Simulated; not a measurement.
# Cu3PbAu3: one candidate of a structure search, part 3 of 3

Where does this trial cell of Cu3PbAu3 go when cell and atoms are let free?

DFT PBE, scalar-relativistic, plane waves, PAW. Earlier steps stand in the parts before.

## 4. Final relaxation

The end of the coarse run is made exact in the group found at a tolerance of 0.06 Å and reduced to its primitive cell.

The input, input.yaml:

```yaml
crystal:
  lattice:
    - [5.1916796306, 0.0, 0.0]
    - [0.0, 5.1916796306, 0.0]
    - [0.0, 0.0, 5.1916796306]
  atoms:
    - { symbol: Cu, position: [0.5, 0.0, 0.5] }
    - { symbol: Cu, position: [0.5, 0.5, 0.0] }
    - { symbol: Cu, position: [0.0, 0.5, 0.5] }
    - { symbol: Pb, position: [0.5, 0.5, 0.5] }
    - { symbol: Au, position: [0.0, 0.5, 0.0] }
    - { symbol: Au, position: [0.0, 0.0, 0.5] }
    - { symbol: Au, position: [0.5, 0.0, 0.0] }
basis:
  ecutwfc: 420
kpoints:
  mp_grid: { grid: [8, 8, 8] }
hamiltonian:
  xc: pbe
scf:
  occupations: { method: gaussian, width: 0.1 }
output:
  forces: true
  stress: true
  eigenvalues: true
relax:
  adjacent_minimum: "off"
  f_tol: 0.01
  max_steps: 80
  cell: { stress_tol: 0.05 }
```

Started as:

```sh
$ dft run input.yaml --threads 1 --pin off --max-ram 2048MiB --backend cpu --events-out ev --progress --plain --runs-dir out
```

Standard output:

```text
Warning: RAYON_NUM_THREADS=1 ignored (pool sized by the plan → 1); use --threads N
Engine: dft, x86_64-unknown-linux-gnu
Pseudopotentials: kind: paw
Pseudopotential: Cu, paw, valence charge 19, recommended cutoff 420 eV (normal), Cu.paw
Pseudopotential: Pb, paw, valence charge 14, recommended cutoff 420 eV (normal), Pb.paw
Pseudopotential: Au, paw, valence charge 19, recommended cutoff 420 eV (normal), Au.paw
Functional definition: PBE
  parameter kappa = 0.804
  parameter beta = 0.06672455060314922
  exchange = pbe_x(kappa = kappa, mu = beta*pi^2/3)
  correlation = pbe_c(beta = beta)
Crystal: 7 atoms, lattice volume = 139.934 Å³
Basis set: ecut = 420 eV, 2777 PW (Γ), exchange–correlation on 72×72×72 points (8 copies of the dense FFT grid, shifted against one another)
Bands: 77, of which v1, the nominal top of the filled ones, is band 64 counted from 1 (63 counted from 0)
Symmetry: 48 space group operations
Space group: Pm-3m (ITA 221), of the structure as read, at distance tolerance 5.2e-5 Å
k-points: 35 of 512
Non-local potential: Cu, projectors of the file, l = 0: 3, l = 1: 2, l = 2: 3, l = 3: 1
Non-local potential: Pb, projectors of the file, l = 0: 2, l = 1: 2, l = 2: 2, l = 3: 2
Non-local potential: Au, projectors of the file, l = 0: 3, l = 1: 2, l = 2: 2, l = 3: 1
PAW form: soft (Blöchl's): semilocal exchange-correlation on the pseudo side does not see the compensation charge
PAW one-centre angular grid: Cu, 590 points (default); XC on 64 Gauss nodes
PAW one-centre angular grid: Pb, 590 points (default); XC on 64 Gauss nodes
PAW one-centre angular grid: Au, 590 points (default); XC on 64 Gauss nodes
Initial density: superposition of atomic densities (neutral atoms: chi_scale 0, normalization atom), corrected by the library's trained network
Initial wavefunctions: pseudopotential atomic-orbital guess
Functional: x = pbe(κ = 0.804, μ = 0.2195149727645171), c = pbe(β = 0.06672455060314922)
SCF iter   1: F=—  HF=-71227.346464 eV  |F-HF|=—  |Δ(HF+E_count)|=         —  Δρ=5.48e-3  dr2=3.21e-2  ethr=1.77e-3  ⟨swp⟩=5.9  Hψ=10025  notcnv=0  defer=32
preconditioner: auto → LDOS  [metal: Δε(μ)=0.036 eV  Ē_g=10.255 eV  σ=0.100 eV  W_gap=0.20  n_scr=32 (ndim 8)  ℏωp=28.1 eV  f_vac=0.038  D(μ)=3.90/eV (n_scr^D=26)  β→1.0]
SCF iter   2: F=—  HF=-71227.346907 eV  |F-HF|=—  |Δ(HF+E_count)|=   4.43e-4  Δρ=5.60e-3  dr2=2.30e-2  ethr=2.51e-5  ⟨swp⟩=2.0  Hψ=5320  notcnv=0  defer=99
SCF iter   3: F=—  HF=-71227.343114 eV  |F-HF|=—  |Δ(HF+E_count)|=   3.79e-3  Δρ=2.72e-3  dr2=7.07e-3  ethr=1.80e-5  ⟨swp⟩=2.1  Hψ=4859  notcnv=0  defer=99
SCF iter   4: F=—  HF=-71227.341928 eV  |F-HF|=—  |Δ(HF+E_count)|=   1.19e-3  Δρ=8.61e-4  dr2=7.97e-4  ethr=5.52e-6  ⟨swp⟩=2.1  Hψ=3042  notcnv=0  defer=99
SCF iter   5: F=—  HF=-71227.341803 eV  |F-HF|=—  |Δ(HF+E_count)|=   1.25e-4  Δρ=1.55e-4  dr2=3.03e-5  ethr=6.23e-7  ⟨swp⟩=2.0  Hψ=3137  notcnv=0  defer=99
SCF iter   6: F=—  HF=-71227.341742 eV  |F-HF|=—  |Δ(HF+E_count)|=   6.10e-5  Δρ=3.95e-5  dr2=1.65e-6  ethr=2.37e-8  ⟨swp⟩=2.0  Hψ=3708  notcnv=0  defer=99
SCF iter   7: F=—  HF=-71227.341742 eV  |F-HF|=—  |Δ(HF+E_count)|=   4.09e-8  Δρ=1.65e-5  dr2=3.05e-7  ethr=1.29e-9  ⟨swp⟩=1.4  Hψ=2514  notcnv=0  defer=99
SCF iter   8: F=-71227.341742 eV  HF=-71227.341742 eV  |F-HF|=1.95e-9  |Δ(HF+E_count)|=   3.66e-8  Δρ=1.58e-6  dr2=2.72e-9  ethr=7.81e-11  ⟨swp⟩=10.0  Hψ=12063  notcnv=0
SCF 1 converged in 8 iterations: F = -71227.341742 eV  dr2 = 2.72e-9
relax step   1: F+E_penalty+E_count = -71227.34174167 eV  Δ(F+E_penalty+E_count) = +0.000e0 eV  max|allowed force component| = 8.970e-29 eV/Å  Δτ_max = 0.0000 Å  P = +0.135 GPa  Ω = 139.934 Å³  (8 SCF iters, dr2 threshold 1.00e-7 eV, accepted)
Crystal: 7 atoms, lattice volume = 140.212 Å³
Initial density: handed on by an earlier stage of this run
Initial wavefunctions: those handed on with the density
iter 1 solved again at ethr=5.81e-8 eV; its pass at ethr=3.10e-3 eV (dr2=7.44e-5 eV) is discarded
SCF iter   1: F=—  HF=-71227.341840 eV  |F-HF|=—  |Δ(HF+E_count)|=         —  Δρ=2.42e-4  dr2=1.12e-4  ethr=5.81e-8  ⟨swp⟩=2.4  Hψ=9970  notcnv=0
preconditioner: auto → LDOS  [metal: Δε(μ)=0.023 eV  Ē_g=10.263 eV  σ=0.100 eV  W_gap=0.13  n_scr=32 (ndim 8)  ℏωp=28.0 eV  f_vac=0.034  D(μ)=3.94/eV (n_scr^D=26)  β→1.0]
SCF iter   2: F=—  HF=-71227.341862 eV  |F-HF|=—  |Δ(HF+E_count)|=   2.24e-5  Δρ=4.05e-4  dr2=1.37e-4  ethr=5.81e-8  ⟨swp⟩=2.0  Hψ=4943  notcnv=0
SCF iter   3: F=—  HF=-71227.341831 eV  |F-HF|=—  |Δ(HF+E_count)|=   3.12e-5  Δρ=4.55e-5  dr2=2.70e-6  ethr=5.81e-8  ⟨swp⟩=2.0  Hψ=4412  notcnv=0
SCF iter   4: F=—  HF=-71227.341743 eV  |F-HF|=—  |Δ(HF+E_count)|=   8.76e-5  Δρ=2.76e-5  dr2=1.24e-6  ethr=2.11e-9  ⟨swp⟩=2.0  Hψ=4837  notcnv=0
SCF iter   5: F=—  HF=-71227.341743 eV  |F-HF|=—  |Δ(HF+E_count)|=   2.00e-7  Δρ=8.86e-6  dr2=7.34e-8  ethr=9.71e-10  ⟨swp⟩=2.1  Hψ=3549  notcnv=0
SCF iter   6: F=-71227.341743 eV  HF=-71227.341743 eV  |F-HF|=7.36e-9  |Δ(HF+E_count)|=   2.91e-9  Δρ=2.41e-6  dr2=5.88e-9  ethr=3.55e-11  ⟨swp⟩=4.7  Hψ=9182  notcnv=0
SCF 2 converged in 6 iterations: F = -71227.341743 eV  dr2 = 5.88e-9
relax step   2: F+E_penalty+E_count = -71227.34174327 eV  Δ(F+E_penalty+E_count) = -1.598e-6 eV  max|allowed force component| = 5.665e-29 eV/Å  Δτ_max = 0.0000 Å  P = -0.015 GPa  Ω = 140.212 Å³  energy of the carried Pulay correction = -1.024e-4 eV  (6 SCF iters, dr2 threshold 4.54e-8 eV, accepted)
Initial wavefunctions: pseudopotential atomic-orbital guess (no wavefunctions were taken with the density)
iter 1 solved again at ethr=7.01e-8 eV; its pass at ethr=3.10e-3 eV (dr2=8.98e-5 eV) is discarded
SCF iter   1: F=—  HF=-71227.341921 eV  |F-HF|=—  |Δ(HF+E_count)|=         —  Δρ=6.11e-6  dr2=1.23e-8  ethr=7.01e-8  ⟨swp⟩=3.8  Hψ=17428  notcnv=0
eigensolver tolerance schedule: the retry pair's looser diagonalisation over-reported the residual by 7287.76 of it (diagonalisation noise at 0.20 of the residual, at the tolerance the schedule requests for it); recorded, not acted on — ethr = c·dr2/N_el stays at c = 1.0e-1
preconditioner: auto → LDOS  [metal: Δε(μ)=0.024 eV  Ē_g=10.261 eV  σ=0.100 eV  W_gap=0.13  n_scr=32 (ndim 8)  ℏωp=28.0 eV  f_vac=0.034  D(μ)=3.94/eV (n_scr^D=26)  β→1.0]
SCF iter   2: F=—  HF=-71227.341856 eV  |F-HF|=—  |Δ(HF+E_count)|=   6.47e-5  Δρ=1.51e-5  dr2=1.92e-7  ethr=9.62e-12  ⟨swp⟩=3.1  Hψ=6331  notcnv=0
SCF iter   3: F=—  HF=-71227.341856 eV  |F-HF|=—  |Δ(HF+E_count)|=   3.76e-8  Δρ=1.24e-6  dr2=1.54e-9  ethr=9.62e-12  ⟨swp⟩=2.0  Hψ=4949  notcnv=0
SCF iter   4: F=—  HF=-71227.341856 eV  |F-HF|=—  |Δ(HF+E_count)|=  2.33e-10  Δρ=1.85e-6  dr2=3.18e-9  ethr=1.20e-12  ⟨swp⟩=2.0  Hψ=4942  notcnv=0
SCF iter   5: F=-71227.341856 eV  HF=-71227.341856 eV  |F-HF|=2.91e-11  |Δ(HF+E_count)|=  6.26e-10  Δρ=1.33e-7  dr2=1.98e-11  ethr=1.00e-12  ⟨swp⟩=5.7  Hψ=12439  notcnv=0
SCF 3 converged in 5 iterations: F = -71227.341856 eV  dr2 = 1.98e-11
relax step   3: F+E_penalty+E_count = -71227.34185637 eV  Δ(F+E_penalty+E_count) = -1.131e-4 eV  max|allowed force component| = 8.306e-29 eV/Å  Δτ_max = 0.0000 Å  P = -0.015 GPa  Ω = 140.212 Å³  stress off target by 1.54e-2 GPa  SCF on the basis re-selected at this cell (its energy is not comparable with the rows above)  (5 SCF iters)
basis re-selected at this cell: Δ(F+E_penalty+E_count) = -1.131e-4 eV, ΔP = -0.001 GPa vs the last step (what re-selecting the basis moved, of the pressure what is left beyond the Pulay correction that the steps carried, after the strain that the cell walked since its last selection, with what the two solves' SCF thresholds leave and, on support functions, any second-order correction that the steps lacked; it is no measure of the basis error at this ecutwfc). This SCF's stress stands 1.54e-2 GPa from its target on what of the cell is left free (relax.cell.stress_tol is 5.00e-2 GPa) and its largest allowed force component is 8.31e-29 eV/Å (relax.f_tol is 1.00e-2 eV/Å): within both
SCF converged after 5 iterations
Free energy (F): -71227.341856 eV
Harris-Foulkes:  -71227.341856 eV  (|F-HF|=2.91e-11)
Internal energy: -71227.322167 eV  (E = F + TS)
E sigma→0 (E₀):  -71227.332012 eV
Entropy (-TS):   -0.019690 eV (-2.813 meV/atom)
Fermi energy:    12.890259 eV
--- Per-component energies (eV) ---
  E_band       = -2310.617108
  E_kinetic    = 3004.608337
  E_local      = -23068.253736  (includes V_loc(G=0)·N_el)
  E_nonlocal   = 1751.085516
  E_hartree    = 10049.416570
  E_xc         = -1168.172073
  E_vxc        = -1297.633200  (∫ρ·V_xc dr)
  E_paw        = -44527.116370  (= ΣΔE_a)
  E_vpaw       = -2799.261609  (= ΣTr[D̂ρ^β])
  E_aug_tail   = 0.005013  (compensation charges beyond the density's cutoff)
  E_ewald      = -17268.895424
  E_smearing   = -0.019690  (= −TS)
  E_closure    = -0.000000  (closes the sum)
  Σ components = -71227.341856   (vs F -71227.341856, Δ=0.00e0)
--- Forces (eV/Å), atoms counted from 1 ---
  atom   1  Cu    -0.00000000    -0.00000000     0.00000000
  atom   2  Cu    -0.00000000     0.00000000    -0.00000000
  atom   3  Cu     0.00000000    -0.00000000     0.00000000
  atom   4  Pb    -0.00000000     0.00000000     0.00000000
  atom   5  Au     0.00000000     0.00000000    -0.00000000
  atom   6  Au     0.00000000     0.00000000     0.00000000
  atom   7  Au     0.00000000     0.00000000     0.00000000
  max |Σ_I F_I| component: 1.25e-28 eV/Å
--- Stress (GPa, compression-positive) ---
       -0.015414      -0.000000      -0.000000
       -0.000000      -0.015414       0.000000
       -0.000000       0.000000      -0.015414
  P = ⅓ Tr σ = -0.0154 GPa (-0.154 kbar)
--- Band table (eV; the first three rows and the last of 35) ---
  k-point 0: bands = ["-99.5786", "-99.5786", "-99.5786", "-91.7348", "-91.7346", "-91.7346", "-57.0622", "-57.0622", "-57.0622", "-56.9113", "-56.9113", "-56.9113", "-56.9113", "-56.9113", "-56.9113", "-43.2713", "-43.2713", "-43.2713", "-43.2707", "-43.2707", "-43.2707", "-42.9997", "-42.9997", "-42.9997", "-4.0946", "-4.0946", "-3.9138", "-3.9138", "-3.9138", "2.7340", "7.6653", "7.6653", "7.7039", "8.4984", "8.4984", "8.4984", "8.5049", "8.5806", "8.5806", "9.0497", "9.0497", "9.0497", "9.2437", "10.3744", "10.3744", "10.3744", "10.5721", "10.5721", "10.5795", "10.5795", "10.5795", "10.8855", "10.8855", "10.8855", "11.0407", "11.0407", "11.0407", "11.1276", "11.1276", "11.1276", "11.1473", "11.1473", "12.0737", "12.3615", "13.7978", "13.7978", "16.4142", "16.4142", "16.4142", "16.5240", "16.5240", "16.5240", "19.4478", "19.4478", "21.1952", "22.5822", "22.5822"]
  k-point 1: bands = ["-99.5786", "-99.5786", "-99.5786", "-91.7348", "-91.7346", "-91.7346", "-57.0622", "-57.0622", "-57.0622", "-56.9113", "-56.9113", "-56.9113", "-56.9113", "-56.9113", "-56.9113", "-43.2714", "-43.2713", "-43.2713", "-43.2708", "-43.2707", "-43.2707", "-42.9997", "-42.9997", "-42.9997", "-4.0944", "-4.0892", "-3.9138", "-3.9133", "-3.9133", "2.7946", "7.5527", "7.7375", "7.7589", "8.5084", "8.5084", "8.5181", "8.5214", "8.5793", "8.6026", "9.0274", "9.0618", "9.0618", "9.2783", "10.1003", "10.2097", "10.2097", "10.3811", "10.5331", "10.5331", "10.5654", "10.5725", "10.9125", "10.9210", "10.9210", "11.0407", "11.0803", "11.0803", "11.1266", "11.1269", "11.1365", "11.2861", "11.2861", "11.9491", "12.5882", "13.7992", "14.0205", "16.0142", "16.2359", "16.2359", "16.4471", "16.6158", "16.6158", "19.5442", "20.2734", "21.5293", "22.3131", "22.3131"]
  k-point 2: bands = ["-99.5786", "-99.5786", "-99.5786", "-91.7348", "-91.7346", "-91.7346", "-57.0623", "-57.0622", "-57.0622", "-56.9113", "-56.9113", "-56.9113", "-56.9113", "-56.9112", "-56.9112", "-43.2716", "-43.2712", "-43.2712", "-43.2710", "-43.2708", "-43.2708", "-42.9997", "-42.9997", "-42.9997", "-4.0939", "-4.0762", "-3.9137", "-3.9120", "-3.9120", "2.9564", "7.1721", "7.9043", "7.9452", "8.5259", "8.5259", "8.5405", "8.5746", "8.5906", "8.7338", "8.9644", "9.1059", "9.1059", "9.3766", "9.6599", "10.0038", "10.0038", "10.4001", "10.4123", "10.4123", "10.5348", "10.5530", "10.7170", "10.8754", "10.8754", "10.9704", "11.0397", "11.0397", "11.0406", "11.0853", "11.1253", "11.6099", "11.7868", "11.7868", "12.4700", "13.8036", "14.9727", "15.2809", "15.6918", "15.6918", "16.6563", "16.9832", "16.9832", "19.6577", "21.6840", "21.6840", "21.9203", "21.9613"]
  k-point 34: bands = ["-99.5786", "-99.5786", "-99.5786", "-91.7347", "-91.7347", "-91.7347", "-57.0628", "-57.0621", "-57.0621", "-56.9113", "-56.9113", "-56.9113", "-56.9110", "-56.9110", "-56.9110", "-43.2742", "-43.2742", "-43.2742", "-43.2691", "-43.2691", "-43.2691", "-43.0045", "-42.9974", "-42.9974", "-4.0385", "-4.0385", "-3.9096", "-3.9096", "-3.9096", "3.8965", "8.3434", "8.3434", "8.3434", "8.5924", "8.5924", "8.5924", "8.9768", "8.9768", "8.9768", "9.6944", "9.7239", "9.7239", "9.7446", "9.7446", "9.7446", "9.9444", "9.9444", "9.9444", "9.9634", "10.0430", "10.0430", "10.0430", "10.2646", "10.2646", "10.2646", "10.3861", "10.3861", "10.3861", "10.4285", "10.4285", "10.8345", "10.8345", "10.8345", "11.7301", "11.7301", "11.7301", "14.2640", "20.0051", "20.0051", "20.0051", "21.2926", "21.2926", "22.7006", "22.7006", "22.7006", "22.8999", "23.1298"]
--- Relaxed structure (2 steps of the walk, 2 accepted, 1 SCFs on fresh bases) ---
  F+E_penalty+E_count = -71227.34185637 eV   max|allowed force component| = 8.306e-29 eV/Å   (the final SCF, on the basis selected at the relaxed cell)
  cell:  # Å, volume = 140.2119 Å³
    - [5.195112483432668, -9.629649721936178e-35, -6.419766481290786e-35]
    - [-9.629649721936178e-35, 5.195112483432668, 3.209883240645393e-35]
    - [-3.209883240645393e-35, 3.209883240645393e-35, 5.195112483432668]
  atoms:
    - { symbol: Cu, position: [0.5, 1.2938222413675603e-39, 0.5] }
    - { symbol: Cu, position: [0.5, 0.5, -4.312740804559871e-39] }
    - { symbol: Cu, position: [4.3127408045585345e-39, 0.5, 0.5] }
    - { symbol: Pb, position: [0.5, 0.5, 0.5] }
    - { symbol: Au, position: [-5.002779333289504e-38, 0.5, -7.331659367751513e-39] }
    - { symbol: Au, position: [-1.0436832747035061e-37, -1.0134940890715797e-37, 0.5] }
    - { symbol: Au, position: [0.5, 1.3369496494135466e-38, 4.7440148850157243e-39] }
```

It took 95 s on 1 thread of Intel Xeon Platinum 8375C at 2.90GHz (Ice Lake), shared host; peak memory 0.65 GiB.

Step by step:

```csv
step,energy from step 1 (eV/cell),largest force component (eV/Å),pressure (GPa),volume (Å³)
1,0.0000,0.0000,0.13,139.93
2,0.0000,0.0000,-0.01,140.21
3,-0.0001,0.0000,-0.02,140.21
```

Step 1 is the start. Step 3 repeats the geometry before it on a plane-wave basis chosen anew for that cell, so its energy need not be comparable with the rows above.

|  | before | after | change |
| --- | --- | --- | --- |
| a (Å) | 5.192 | 5.195 | +0.1 % |
| b (Å) | 5.192 | 5.195 | +0.1 % |
| c (Å) | 5.192 | 5.195 | +0.1 % |
| volume (Å³/atom) | 19.99 | 20.03 | +0.2 % |
| shortest distance (Å) | 2.596 | 2.598 | +0.1 % |
| space group (0.01 Å) | Pm-3m | Pm-3m | same |

Forces and stress were held to the start's 48 operations: a distortion of lower symmetry was not tested.

## 5. Changing settings: occupations.method tetrahedron_uncorrected, width left out

The input, input.yaml:

```yaml
crystal:
  lattice:
    - [5.1951124834, 0.0, 0.0]
    - [0.0, 5.1951124834, 0.0]
    - [0.0, 0.0, 5.1951124834]
  atoms:
    - { symbol: Cu, position: [0.5, 0.0, 0.5] }
    - { symbol: Cu, position: [0.5, 0.5, 0.0] }
    - { symbol: Cu, position: [0.0, 0.5, 0.5] }
    - { symbol: Pb, position: [0.5, 0.5, 0.5] }
    - { symbol: Au, position: [0.0, 0.5, 0.0] }
    - { symbol: Au, position: [0.0, 0.0, 0.5] }
    - { symbol: Au, position: [0.5, 0.0, 0.0] }
basis:
  ecutwfc: 420
kpoints:
  mp_grid: { grid: [8, 8, 8] }
hamiltonian:
  xc: pbe
scf:
  occupations: { method: tetrahedron_uncorrected }
output:
  forces: true
  eigenvalues: true
  stress: true
```

Started as:

```sh
$ dft run input.yaml --threads 1 --pin off --max-ram 2048MiB --backend cpu --events-out ev --progress --plain --runs-dir out
```

Standard output, shortened:

```text
Warning: RAYON_NUM_THREADS=1 ignored (pool sized by the plan → 1); use --threads N
[...]
[... 5 set-up lines as earlier in the session ...]
[...]
Crystal: 7 atoms, lattice volume = 140.212 Å³
[...]
  atom   4  Pb     0.00000000    -0.00000000    -0.00000000
  atom   5  Au     0.00000000     0.00000000     0.00000000
  atom   6  Au     0.00000000     0.00000000     0.00000000
  atom   7  Au     0.00000000    -0.00000000    -0.00000000
[...]
--- Stress (GPa, compression-positive) ---
        0.193410       0.000000       0.000000
        0.000000       0.193410       0.000000
        0.000000       0.000000       0.193410
  P = ⅓ Tr σ = 0.1934 GPa (1.934 kbar)
--- Band table (eV; the first three rows and the last of 35) ---
[...]
```

Run time: 33 s. Hardware: 1 thread of Intel Xeon Platinum 8375C at 2.90GHz (Ice Lake), shared host; peak memory 0.61 GiB.

| run | ending | energy change | pressure (GPa) | gap (eV) | force (eV/Å) | cycles | time |
| --- | --- | --- | --- | --- | --- | --- | --- |
| step 4 | converged | 0 | 0.0 | 0.00 | 0.00 | - | 95 s |
| variant | converged | +14.4 meV/atom (σ→0) | 0.2 | 0.00 | 0.00 | 10 | 33 s |

Changing the smearing moves the energy by +14.4 meV/atom (σ→0 values).

## 6. What came out

What follows sums up all 3 parts. Changes of volume or cell count from the first structure of part 1.

| quantity | value |
| --- | --- |
| symmetry at the end (tolerance 0.05 Å) | space group Pm-3m (No. 221) |
| conventional cell | a = 5.195 Å, b = 5.195 Å, c = 5.195 Å, α = 90.00°, β = 90.00°, γ = 90.00° |
| volume | 20.03 Å³/atom |
| energy over the elements | +0.37 eV/atom |
| gap on the mesh | none (metal) |

**Reading.** The space group Pm-3m (No. 221) is kept, and the volume per atom grows by 33.5 % from the first guess. The formation energy is positive, so the separate elements lie lower. No finished test with a distortion of lower symmetry is shown, so the end may be a saddle point. Spin-orbit coupling is left out for Au, Pb.
